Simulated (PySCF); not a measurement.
**SeO2 (selenium dioxide) at PBE0/aug-cc-pVDZ (density fitting)**

Wanted: a structure relaxation of SeO2 (selenium dioxide). The job is set up through a Python script.

The calculation is run with PySCF 2.14.0.

2 further runs of the same task are left out: 2 set aside as unsound or not needed.

### 1 The structure to begin with

SeO2: 3 atoms, total charge 0, spin state singlet. SMILES: `O=[Se]=O`. The shape is that of a PBE0-D4/def2-TZVP optimisation. The run starts from this shape.

Bond lengths: O1–Se2 1.599 Å, Se2–O3 1.599 Å. Angles: O1–Se2–O3 113.8°.

### 2 A structure relaxation at PBE0/aug-cc-pVDZ (density fitting)

Input file input.py:

```python
# selenium dioxide
from pyscf import gto, dft
from pyscf import df
from pyscf.geomopt.geometric_solver import kernel as optimise

molecule = gto.Mole()
molecule.atom = '''
O    0.450000  -1.291360   0.094840
Se  -0.515880  -0.067700  -0.261270
O    0.065880   1.359070   0.166440
'''
molecule.max_memory = 1860
molecule.spin = 0
molecule.basis = 'aug-cc-pvdz'
molecule.verbose = 3
molecule.build()

ks = dft.RKS(molecule)
ks.xc = 'pbe0'
ks = ks.density_fit(auxbasis=df.aug_etb(molecule, beta=2.0))
ks.conv_tol = 1e-10
ks.grids.level = 4
converged, mol_eq = optimise(ks, maxsteps=60, convergence_set='GAU_TIGHT')
print('converged:', converged)
print(mol_eq.tostring())

ks.reset(mol_eq)
molecule = mol_eq
ks.kernel()
if not ks.converged:
    ks = ks.newton().run(ks.mo_coeff, ks.mo_occ)
energy = ks.e_tot
print('Final energy', energy)
```

Launch:

```sh
$ OMP_NUM_THREADS=1 python input.py
```

**Question.** What will come out? Wanted: total energy at the end; dipole moment; HOMO energy; LUMO energy; HOMO–LUMO gap.

**Answer.** As computed:

Level: PBE0/aug-cc-pVDZ (density fitting).

| quantity | value |
| --- | --- |
| total energy at the end | -2551.47975 Eh |
| dipole moment | 2.77 D |
| HOMO energy | -9.26 eV |
| LUMO energy | -4.32 eV |
| HOMO–LUMO gap | 4.94 eV |

**Reading.** At the final geometry: Bond lengths: O1–Se2 1.621 Å, Se2–O3 1.621 Å. Angles: O1–Se2–O3 114.5°. The optimisation took 9 steps and changed the energy by -0.026 eV. Mulliken charges run from -0.71 on O1 to +1.42 on Se2; in a basis this large or diffuse they mean little. The measured dipole moment is 2.62 D (NIST CCCBDB); the computed value is 0.15 D (6 %) too high.

**Sources of the measured values.**

From NIST CCCBDB, for the gas: dipole moment 2.62 D.

The PySCF run behind this (3 atoms in its input) took 95 s on one thread of Intel Xeon at 2.7 GHz. The host was shared, so the time is rough.
